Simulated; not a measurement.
# C₂H₆Cl₂GaN: a spread of methods and bases

How do the results and run time of C₂H₆Cl₂GaN respond when the settings are drawn wide?

The runs use an electronic-structure code, Gaussian basis; the settings change from run to run.

**1. The relaxed structure**

The geometry comes from an earlier relaxation with PBE0-D4 in a triple-zeta def2 set; it is a stationary point, not always the lowest conformer.

SMILES `C[N](C)[Ga]([Cl])[Cl]`, 12 atoms, charge 0, spin multiplicity 1.

Atoms are counted from 1 here; the program's logs count them from 0.

Bond lengths: C1–N2 1.442 Å, C1–H7 1.098 Å, C1–H8 1.098 Å, C1–H9 1.091 Å, N2–C3 1.442 Å, N2–Ga4 1.797 Å, C3–H10 1.091 Å, C3–H11 1.098 Å, C3–H12 1.098 Å, Ga4–Cl5 2.127 Å, Ga4–Cl6 2.127 Å. Angles: N2–C1–H7 111.2°, N2–C1–H8 111.2°, N2–C1–H9 110.9°, H7–C1–H8 107.5°, H7–C1–H9 108.0°, H8–C1–H9 108.0°, C1–N2–C3 114.3°, C1–N2–Ga4 122.9°, C3–N2–Ga4 122.9°, N2–C3–H10 110.9°, N2–C3–H11 111.2°, N2–C3–H12 111.2°, H10–C3–H11 108.0°, H10–C3–H12 108.0°, H11–C3–H12 107.5°, N2–Ga4–Cl5 120.5°, N2–Ga4–Cl6 120.5°, Cl5–Ga4–Cl6 118.9°.

Coordinates:

```mol
C2H6Cl2GaN
  3D, bonds by distance, orders not assigned

 12 11  0  0  0  0  0  0  0  0999 V2000
   -0.5041   -0.5706    1.2243 C   0  0
   -0.0003    0.0003   -0.0003 N   0  0
    0.9826   -0.8128   -0.6725 C   0  0
   -0.5497    1.5894   -0.6340 Ga  0  0
    0.2441    2.3622   -2.4498 Cl  0  0
   -2.0049    2.7286    0.4192 Cl  0  0
    0.3051   -0.7326    1.9491 H   0  0
   -0.9841   -1.5415    1.0415 H   0  0
   -1.2420    0.0878    1.6855 H   0  0
    1.3249   -0.3304   -1.5894 H   0  0
    0.5694   -1.7947   -0.9403 H   0  0
    1.8590   -0.9858   -0.0333 H   0  0
  1  2  8  0
  2  3  8  0
  2  4  8  0
  4  5  8  0
  4  6  8  0
  1  7  8  0
  1  8  8  0
  1  9  8  0
  3 10  8  0
  3 11  8  0
  3 12  8  0
M  END
```

**2. r2SCAN/def2-SVPD**

Options: charge -1, multiplicity 2, rVV10 dispersion.

in.yaml

```yaml
crystal:
  periodic: [false, false, false]
  atoms:
    - {symbol: C, position_ang: [-0.504137, -0.570583, 1.224274]}
    - {symbol: N, position_ang: [-0.000337, 0.000302, -0.000274]}
    - {symbol: C, position_ang: [0.982628, -0.812844, -0.672470]}
    - {symbol: Ga, position_ang: [-0.549730, 1.589408, -0.633976]}
    - {symbol: Cl, position_ang: [0.244090, 2.362250, -2.449839]}
    - {symbol: Cl, position_ang: [-2.004933, 2.728647, 0.419212]}
    - {symbol: H, position_ang: [0.305117, -0.732589, 1.949104]}
    - {symbol: H, position_ang: [-0.984057, -1.541549, 1.041480]}
    - {symbol: H, position_ang: [-1.242007, 0.087825, 1.685483]}
    - {symbol: H, position_ang: [1.324931, -0.330413, -1.589392]}
    - {symbol: H, position_ang: [0.569414, -1.794689, -0.940328]}
    - {symbol: H, position_ang: [1.859012, -0.985754, -0.033273]}
basis:
  gaussian: {orbitals: def2-SVPD}
total_charge: -1
magnetization: {spin_polarized: true, initial_magnetization: 1}
hamiltonian: {xc: {name: r2SCAN}, dispersion: rvv10}
output: {forces: true}
```

Launch:

```
> dft run in.yaml --threads 4 --pin off --events-out ev --progress --plain --max-ram 11315MiB
```

The log of the run (excerpt; [...] marks lines left out):

```text
Functional definition: r2SCAN+rVV10
  name "r2SCAN+rVV10"
  cite "Furness, Kaplan, Ning, Perdew & Sun, J. Phys. Chem. Lett. 11, 8208 (2020) doi:10.1021/acs.jpclett.0c02405"
  cite "Furness, Kaplan, Ning, Perdew & Sun, J. Phys. Chem. Lett. 11, 9248 (2020) doi:10.1021/acs.jpclett.0c03077"
  cite "Vydrov & Van Voorhis, J. Chem. Phys. 133, 244103 (2010) doi:10.1063/1.3521275"
  cite "Sabatini, Gorni & de Gironcoli, Phys. Rev. B 87, 041108(R) (2013) doi:10.1103/PhysRevB.87.041108"
  cite "Ning et al., Phys. Rev. B 106, 075422 (2022) doi:10.1103/PhysRevB.106.075422"
  parent "r2scan"
[...]
1864 factors; their error is unknown
[...]
mean field -81064.17538171 eV, -2979.0534980063 hartree, gradient 2.0e-5 eV, S^2 0.753942; 4 other end points of the search recorded, 0 dependent functions left out
[...]
reference -81064.17541363 eV, -2979.0534991794 hartree; 46, 45 occupied and 154, 155 virtual orbitals, 1864 factors
Total energy: -81064.17541363 eV, -2979.0534991794 hartree
Atom 0 at    -0.504137    -0.570583     1.224274 Å, force     0.229815     0.072716    -0.391941 eV/Å
Atom 1 at    -0.000337     0.000302    -0.000274 Å, force     0.376946    -1.092487     0.434842 eV/Å
Atom 2 at     0.982628    -0.812844    -0.672470 Å, force    -0.311540     0.161114     0.298562 eV/Å
Atom 3 at    -0.549730     1.589408    -0.633976 Å, force     0.075591    -0.210379     0.085913 eV/Å
Atom 4 at     0.244090     2.362250    -2.449839 Å, force     0.865556     0.602771    -1.768208 eV/Å
Atom 5 at    -2.004933     2.728647     0.419212 Å, force    -1.412813     0.974113     1.138159 eV/Å
Atom 6 at     0.305117    -0.732589     1.949104 Å, force     0.253767    -0.101637     0.292009 eV/Å
Atom 7 at    -0.984057    -1.541549     1.041480 Å, force    -0.164987    -0.364359    -0.002642 eV/Å
Atom 8 at    -1.242007     0.087825     1.685483 Å, force    -0.223302     0.248394     0.096126 eV/Å
Atom 9 at     1.324931    -0.330413    -1.589392 Å, force     0.068139     0.200727    -0.275546 eV/Å
Atom 10 at     0.569414    -1.794689    -0.940328 Å, force    -0.087916    -0.376841    -0.100969 eV/Å
Atom 11 at     1.859012    -0.985754    -0.033273 Å, force     0.330746    -0.114132     0.193695 eV/Å
Dipole moment:     0.301662    -0.873223     0.348068 e Å
```

It took 9.5 s on 4 threads of AMD EPYC 9R45, shared host; peak memory 0.56 GiB.

Largest force 2.059 eV/Å, ⟨S²⟩ 0.754.

**3. LC-wPBE/def2-mTZVP**

This run has unrestricted orbitals.

Changes to in.yaml since step 2:

```diff
@@ -16,6 +16,5 @@
 basis:
-  gaussian: {orbitals: def2-SVPD}
-total_charge: -1
-magnetization: {spin_polarized: true, initial_magnetization: 1}
-hamiltonian: {xc: {name: r2SCAN}, dispersion: rvv10}
+  gaussian: {orbitals: def2-mTZVP}
+magnetization: {spin_polarized: true, initial_magnetization: 0}
+hamiltonian: {xc: {name: LC-wPBE}}
 output: {forces: true}
```

Same command.

The log of the run (excerpt; [...] marks lines left out):

```text
Functional definition: LC-wPBE
  name "LC-wPBE"
  cite "Vydrov & Scuseria, J. Chem. Phys. 125, 234109 (2006) doi:10.1063/1.2409292"
  cite "Heyd & Scuseria, J. Chem. Phys. 120, 7274 (2004) doi:10.1063/1.1668634"
  cite "Ernzerhof & Perdew, J. Chem. Phys. 109, 3313 (1998) doi:10.1063/1.476928"
  cite "Perdew, Burke & Ernzerhof, Phys. Rev. Lett. 77, 3865 (1996) doi:10.1103/PhysRevLett.77.3865"
  parent pbe
[...]
1603 factors; their error is unknown
508 factors; integrals over basis functions are off by at most 1.2e-5 eV
[...]
mean field -81074.23251009 eV, -2979.4230906571 hartree, gradient 5.1e-5 eV, S^2 0.000000; 0 other end points of the search recorded, 0 dependent functions left out
[...]
reference -81074.23251009 eV, -2979.4230906574 hartree; 45, 45 occupied and 110, 110 virtual orbitals, 1603 factors
Total energy: -81074.23251009 eV, -2979.4230906574 hartree
[...]
Atom 2 at     0.982628    -0.812844    -0.672470 Å, force     0.113321    -0.131820    -0.043565 eV/Å
Atom 3 at    -0.549730     1.589408    -0.633976 Å, force     0.039361    -0.114554     0.045372 eV/Å
Atom 4 at     0.244090     2.362250    -2.449839 Å, force    -0.071255    -0.043903     0.140404 eV/Å
Atom 5 at    -2.004933     2.728647     0.419212 Å, force     0.111687    -0.073394    -0.093220 eV/Å
Atom 6 at     0.305117    -0.732589     1.949104 Å, force    -0.066101     0.025544    -0.053572 eV/Å
Atom 7 at    -0.984057    -1.541549     1.041480 Å, force     0.026741     0.083975     0.011860 eV/Å
Atom 8 at    -1.242007     0.087825     1.685483 Å, force     0.037028    -0.057115    -0.001598 eV/Å
Atom 9 at     1.324931    -0.330413    -1.589392 Å, force     0.000887    -0.051433     0.044697 eV/Å
Atom 10 at     0.569414    -1.794689    -0.940328 Å, force     0.028335     0.083784     0.009817 eV/Å
Atom 11 at     1.859012    -0.985754    -0.033273 Å, force    -0.064690     0.025335    -0.055487 eV/Å
Dipole moment:     0.178334    -0.515281     0.205594 e Å
```

Wall time 2.1 s (4 threads of AMD EPYC 9R45, shared host); peak memory 0.49 GiB.

Largest force 0.410 eV/Å, dipole 2.80 D, ⟨S²⟩ 0.000.

**4. r2SCAN50/cc-pVTZ**

This run has charge -1, multiplicity 2, coordinates scaled by 1.25, D3(BJ) dispersion, high accuracy, the search for lower states set to off.

in.yaml

```yaml
crystal:
  periodic: [false, false, false]
  atoms:
    - {symbol: C, position_ang: [-0.630172, -0.713229, 1.530342]}
    - {symbol: N, position_ang: [-0.000421, 0.000377, -0.000343]}
    - {symbol: C, position_ang: [1.228285, -1.016055, -0.840587]}
    - {symbol: Ga, position_ang: [-0.687163, 1.986759, -0.792471]}
    - {symbol: Cl, position_ang: [0.305113, 2.952813, -3.062299]}
    - {symbol: Cl, position_ang: [-2.506166, 3.410809, 0.524015]}
    - {symbol: H, position_ang: [0.381396, -0.915736, 2.436379]}
    - {symbol: H, position_ang: [-1.230072, -1.926936, 1.301850]}
    - {symbol: H, position_ang: [-1.552509, 0.109781, 2.106854]}
    - {symbol: H, position_ang: [1.656164, -0.413016, -1.986740]}
    - {symbol: H, position_ang: [0.711767, -2.243361, -1.175410]}
    - {symbol: H, position_ang: [2.323765, -1.232193, -0.041591]}
basis:
  gaussian: {orbitals: cc-pVTZ}
total_charge: -1
magnetization: {spin_polarized: true, initial_magnetization: 1}
hamiltonian: {xc: {name: r2SCAN50}, dispersion: d3bj}
accuracy: high
scf: {lower_state_search: off}
output: {forces: true}
```

Launched as before.

The log of the run (excerpt; [...] marks lines left out):

```text
Warning: the engine holds no damping parameters fitted to this dispersion correction and functional, so the run takes those fitted to r2scan50 beside the three-body term, which d3bj leaves out (hamiltonian.dispersion, under Limitations)
Functional definition: r2SCAN50
  name "r2SCAN50"
  cite "Bursch, Neugebauer, Ehlert & Grimme, J. Chem. Phys. 156, 134105 (2022) doi:10.1063/5.0086040"
  cite "Furness, Kaplan, Ning, Perdew & Sun, J. Phys. Chem. Lett. 11, 8208 (2020) doi:10.1021/acs.jpclett.0c02405"
  cite "Furness, Kaplan, Ning, Perdew & Sun, J. Phys. Chem. Lett. 11, 9248 (2020) doi:10.1021/acs.jpclett.0c03077"
  parent r2scan
[...]
4994 factors; integrals over basis functions are off by at most 5.4e-8 eV
[...]
mean field -81076.63695892 eV, -2979.5114525220 hartree, gradient 6.7e-8 eV, S^2 0.765175; 0 other end points of the search recorded, 0 dependent functions left out
[...]
Atom 2 at     1.228285    -1.016055    -0.840587 Å, force     0.063032    -0.361791     0.233174 eV/Å
Atom 3 at    -0.687163     1.986759    -0.792471 Å, force     0.333917    -0.965552     0.385334 eV/Å
Atom 4 at     0.305113     2.952813    -3.062299 Å, force    -0.418740    -0.556614     1.090361 eV/Å
Atom 5 at    -2.506166     3.410809     0.524015 Å, force     0.876776    -0.767700    -0.562275 eV/Å
Atom 6 at     0.381396    -0.915736     2.436379 Å, force    -3.481595     0.728254    -3.223817 eV/Å
Atom 7 at    -1.230072    -1.926936     1.301850 Å, force     2.122592     4.244903     0.721506 eV/Å
Atom 8 at    -1.552509     0.109781     2.106854 Å, force     3.387050    -2.783603    -2.329703 eV/Å
Atom 9 at     1.656164    -0.413016    -1.986740 Å, force    -1.746250    -1.947438     4.219690 eV/Å
Atom 10 at     0.711767    -2.243361    -1.175410 Å, force     1.737922     4.307665     1.212098 eV/Å
Atom 11 at     2.323765    -1.232193    -0.041591 Å, force    -3.867932     0.791079    -2.731027 eV/Å
Dipole moment:     0.269636    -0.779405     0.310933 e Å
Checks for a lower state left out: stability, starts, cluster_reference, orbital_swaps, neighbouring_geometries, increment
```

Wall time 26 s (4 threads of AMD EPYC 9R45, shared host); peak memory 2.4 GiB.

Largest force 4.965 eV/Å, ⟨S²⟩ 0.765.

**5. rPW86-PBE/x2c-TZVPPall**

Set apart from the defaults: density fitting with def2-universal-jkfit, rVV10 dispersion.

in.yaml

```yaml
crystal:
  periodic: [false, false, false]
  atoms:
    - {symbol: C, position_ang: [-0.504137, -0.570583, 1.224274]}
    - {symbol: N, position_ang: [-0.000337, 0.000302, -0.000274]}
    - {symbol: C, position_ang: [0.982628, -0.812844, -0.672470]}
    - {symbol: Ga, position_ang: [-0.549730, 1.589408, -0.633976]}
    - {symbol: Cl, position_ang: [0.244090, 2.362250, -2.449839]}
    - {symbol: Cl, position_ang: [-2.004933, 2.728647, 0.419212]}
    - {symbol: H, position_ang: [0.305117, -0.732589, 1.949104]}
    - {symbol: H, position_ang: [-0.984057, -1.541549, 1.041480]}
    - {symbol: H, position_ang: [-1.242007, 0.087825, 1.685483]}
    - {symbol: H, position_ang: [1.324931, -0.330413, -1.589392]}
    - {symbol: H, position_ang: [0.569414, -1.794689, -0.940328]}
    - {symbol: H, position_ang: [1.859012, -0.985754, -0.033273]}
basis:
  gaussian: {orbitals: x2c-TZVPPall, fitting: {mean_field: def2-universal-jkfit}}
hamiltonian: {xc: {name: rPW86-PBE}, dispersion: rvv10}
output: {forces: true}
```

Same command.

The log of the run (excerpt; [...] marks lines left out):

```text
Functional definition: rPW86-PBE+rVV10
  name "rPW86-PBE+rVV10"
  cite "Murray, Lee & Langreth, J. Chem. Theory Comput. 5, 2754 (2009) doi:10.1021/ct900365q"
  cite "Perdew, Burke & Ernzerhof, Phys. Rev. Lett. 77, 3865 (1996) doi:10.1103/PhysRevLett.77.3865"
  cite "Vydrov & Van Voorhis, J. Chem. Phys. 133, 244103 (2010) doi:10.1063/1.3521275"
  cite "Sabatini, Gorni & de Gironcoli, Phys. Rev. B 87, 041108(R) (2013) doi:10.1103/PhysRevB.87.041108"
  parent "pbe"
[...]
857 factors; integrals over basis functions are off by at most 1.4e0 eV
[...]
mean field -81731.24149195 eV, -3003.5677254040 hartree, gradient 7.0e-5 eV, S^2 0.000000; 0 other end points of the search recorded, 0 dependent functions left out
[...]
reference -81731.24161402 eV, -3003.5677298899 hartree; 45, 45 occupied and 264, 264 virtual orbitals, 857 factors
Total energy: -81731.24161402 eV, -3003.5677298899 hartree
[...]
Atom 2 at     0.982628    -0.812844    -0.672470 Å, force     0.246937    -0.141641    -0.224540 eV/Å
Atom 3 at    -0.549730     1.589408    -0.633976 Å, force    -0.034369     0.099437    -0.039795 eV/Å
Atom 4 at     0.244090     2.362250    -2.449839 Å, force     0.147939     0.124932    -0.321439 eV/Å
Atom 5 at    -2.004933     2.728647     0.419212 Å, force    -0.257559     0.191295     0.195614 eV/Å
Atom 6 at     0.305117    -0.732589     1.949104 Å, force     0.107756    -0.027742     0.094518 eV/Å
Atom 7 at    -0.984057    -1.541549     1.041480 Å, force    -0.058369    -0.131827    -0.022484 eV/Å
Atom 8 at    -1.242007     0.087825     1.685483 Å, force    -0.090555     0.076478     0.060620 eV/Å
Atom 9 at     1.324931    -0.330413    -1.589392 Å, force     0.045625     0.054107    -0.112955 eV/Å
Atom 10 at     0.569414    -1.794689    -0.940328 Å, force    -0.052151    -0.132771    -0.030409 eV/Å
Atom 11 at     1.859012    -0.985754    -0.033273 Å, force     0.113980    -0.028736     0.086461 eV/Å
Dipole moment:     0.168385    -0.486617     0.194141 e Å
```

Wall time 4.2 s (4 threads of AMD EPYC 9R45, shared host); peak memory 0.65 GiB.

Largest force 0.376 eV/Å, dipole 2.64 D.

**6. MP2/cc-pVTZ-DK**

Set apart from the defaults: multiplicity 3, atoms shaken by 0.08 Å, a grid of angular degree 23, high accuracy, the search for lower states set to light.

in.yaml

```yaml
crystal:
  periodic: [false, false, false]
  atoms:
    - {symbol: C, position_ang: [-0.528548, -0.547349, 1.175334]}
    - {symbol: N, position_ang: [0.090452, -0.053601, -0.034989]}
    - {symbol: C, position_ang: [1.013373, -0.644851, -0.626889]}
    - {symbol: Ga, position_ang: [-0.487282, 1.607342, -0.542737]}
    - {symbol: Cl, position_ang: [0.315090, 2.461436, -2.577120]}
    - {symbol: Cl, position_ang: [-2.188369, 2.692043, 0.477809]}
    - {symbol: H, position_ang: [0.404934, -0.828802, 1.770626]}
    - {symbol: H, position_ang: [-1.000460, -1.556087, 0.895864]}
    - {symbol: H, position_ang: [-1.140267, 0.132935, 1.601369]}
    - {symbol: H, position_ang: [1.412697, -0.386671, -1.530529]}
    - {symbol: H, position_ang: [0.614240, -1.865525, -0.998130]}
    - {symbol: H, position_ang: [1.759626, -0.889655, -0.058131]}
basis:
  gaussian: {orbitals: cc-pVTZ-DK, final_grid: {core_spheres: 8, valence_spheres: 7, degree: 23}}
magnetization: {spin_polarized: true, initial_magnetization: 2}
hamiltonian: {xc: {name: HF}}
correlation: {method: mp2}
accuracy: high
scf: {lower_state_search: light}
```

Same command.

The log of the run (excerpt; [...] marks lines left out):

```text
Functional definition: HF
  name "HF"
  cite "Fock, Z. Phys. 61, 126 (1930) doi:10.1007/BF01340294"
  parent pbe
[...]
4992 factors; integrals over basis functions are off by at most 2.5e-8 eV
[...]
mean field -81573.46273424 eV, -2997.7694630044 hartree, gradient 4.0e-8 eV, S^2 2.050891; 1 other end points of the search recorded, 0 dependent functions left out
22 core orbitals not correlated: weight in the atoms' cores, before any rotation towards them, 1.000 or more for the frozen orbitals, at most 0.000 for the correlated occupied ones
reference -81573.46273424 eV, -2997.7694630044 hartree; 24, 22 occupied and 239, 241 virtual orbitals, 4992 factors
second order -28.79227969 eV of doubles, -0.00000000 eV of singles
Total energy: -81602.25501393 eV, -2998.8275597670 hartree
Relativity: scalar
```

Run time: 21 s. Hardware: 4 threads of AMD EPYC 9R45, shared host; peak memory 3 GiB.

⟨S²⟩ 2.051.

**7. r2SCAN0/6-31G***

Set apart from the defaults: multiplicity 3, atoms shaken by 0.15 Å, D4 dispersion.

in.yaml

```yaml
crystal:
  periodic: [false, false, false]
  atoms:
    - {symbol: C, position_ang: [-0.146774, -0.560680, 1.583450]}
    - {symbol: N, position_ang: [0.243920, -0.141494, -0.015409]}
    - {symbol: C, position_ang: [0.983983, -0.956320, -0.693753]}
    - {symbol: Ga, position_ang: [-0.569972, 1.703834, -0.545151]}
    - {symbol: Cl, position_ang: [0.309710, 2.373795, -2.526487]}
    - {symbol: Cl, position_ang: [-1.806011, 2.637727, 0.373480]}
    - {symbol: H, position_ang: [0.145052, -0.404107, 2.080596]}
    - {symbol: H, position_ang: [-1.145892, -1.570217, 0.965319]}
    - {symbol: H, position_ang: [-1.157734, 0.418899, 1.580233]}
    - {symbol: H, position_ang: [1.201196, -0.384376, -1.740561]}
    - {symbol: H, position_ang: [0.947074, -1.870943, -1.012526]}
    - {symbol: H, position_ang: [1.854751, -0.771574, -0.077321]}
basis:
  gaussian: {orbitals: "6-31G*"}
magnetization: {spin_polarized: true, initial_magnetization: 2}
hamiltonian: {xc: {name: r2SCAN0}, dispersion: d4}
```

Same command.

The log of the run (excerpt; [...] marks lines left out):

```text
Functional definition: r2SCAN0
  name "r2SCAN0"
  cite "Bursch, Neugebauer, Ehlert & Grimme, J. Chem. Phys. 156, 134105 (2022) doi:10.1063/5.0086040"
  cite "Furness, Kaplan, Ning, Perdew & Sun, J. Phys. Chem. Lett. 11, 8208 (2020) doi:10.1021/acs.jpclett.0c02405"
  cite "Furness, Kaplan, Ning, Perdew & Sun, J. Phys. Chem. Lett. 11, 9248 (2020) doi:10.1021/acs.jpclett.0c03077"
  parent r2scan
[...]
1262 factors; integrals over basis functions are off by at most 7.6e-4 eV
[...]
mean field -81049.99268995 eV, -2978.5322936973 hartree, gradient 2.2e-5 eV, S^2 2.010433; 6 other end points of the search recorded, 0 dependent functions left out
reference -81049.99270350 eV, -2978.5322941955 hartree; 46, 44 occupied and 84, 86 virtual orbitals, 1262 factors
Total energy: -81050.10282780 eV, -2978.5363411888 hartree
```

Wall time 6 s (4 threads of AMD EPYC 9R45, shared host); peak memory 0.62 GiB.

⟨S²⟩ 2.010.

**8. B97/ANO-RCC-VTZP**

This run has multiplicity 3, restricted open-shell orbitals.

in.yaml

```yaml
crystal:
  periodic: [false, false, false]
  atoms:
    - {symbol: C, position_ang: [-0.504137, -0.570583, 1.224274]}
    - {symbol: N, position_ang: [-0.000337, 0.000302, -0.000274]}
    - {symbol: C, position_ang: [0.982628, -0.812844, -0.672470]}
    - {symbol: Ga, position_ang: [-0.549730, 1.589408, -0.633976]}
    - {symbol: Cl, position_ang: [0.244090, 2.362250, -2.449839]}
    - {symbol: Cl, position_ang: [-2.004933, 2.728647, 0.419212]}
    - {symbol: H, position_ang: [0.305117, -0.732589, 1.949104]}
    - {symbol: H, position_ang: [-0.984057, -1.541549, 1.041480]}
    - {symbol: H, position_ang: [-1.242007, 0.087825, 1.685483]}
    - {symbol: H, position_ang: [1.324931, -0.330413, -1.589392]}
    - {symbol: H, position_ang: [0.569414, -1.794689, -0.940328]}
    - {symbol: H, position_ang: [1.859012, -0.985754, -0.033273]}
basis:
  gaussian: {orbitals: ANO-RCC-VTZP}
magnetization: {spin_polarized: false, initial_magnetization: 2}
hamiltonian: {xc: {name: B97}}
```

The command is unchanged.

The log of the run (excerpt; [...] marks lines left out):

```text
Functional definition: B97
  name "B97"
  cite "Becke, J. Chem. Phys. 107, 8554 (1997) doi:10.1063/1.475007"
[...]
      + integral(e_c_pw_opposite_spin*poly(b97_u_opposite, cos0, cos1, cos2))
2192 factors; their error is unknown
[...]
mean field -81676.49747556 eV, -3001.5559199085 hartree, gradient 2.0e-5 eV, S^2 2.000000; 8 other end points of the search recorded, 0 dependent functions left out
reference -81676.49756154 eV, -3001.5559230682 hartree; 46, 44 occupied and 239, 241 virtual orbitals, 2192 factors
Total energy: -81676.49756154 eV, -3001.5559230682 hartree
Relativity: scalar
```

It took 46 s on 4 threads of AMD EPYC 9R45, shared host; peak memory 2.5 GiB.

[end of part 1 of 2]
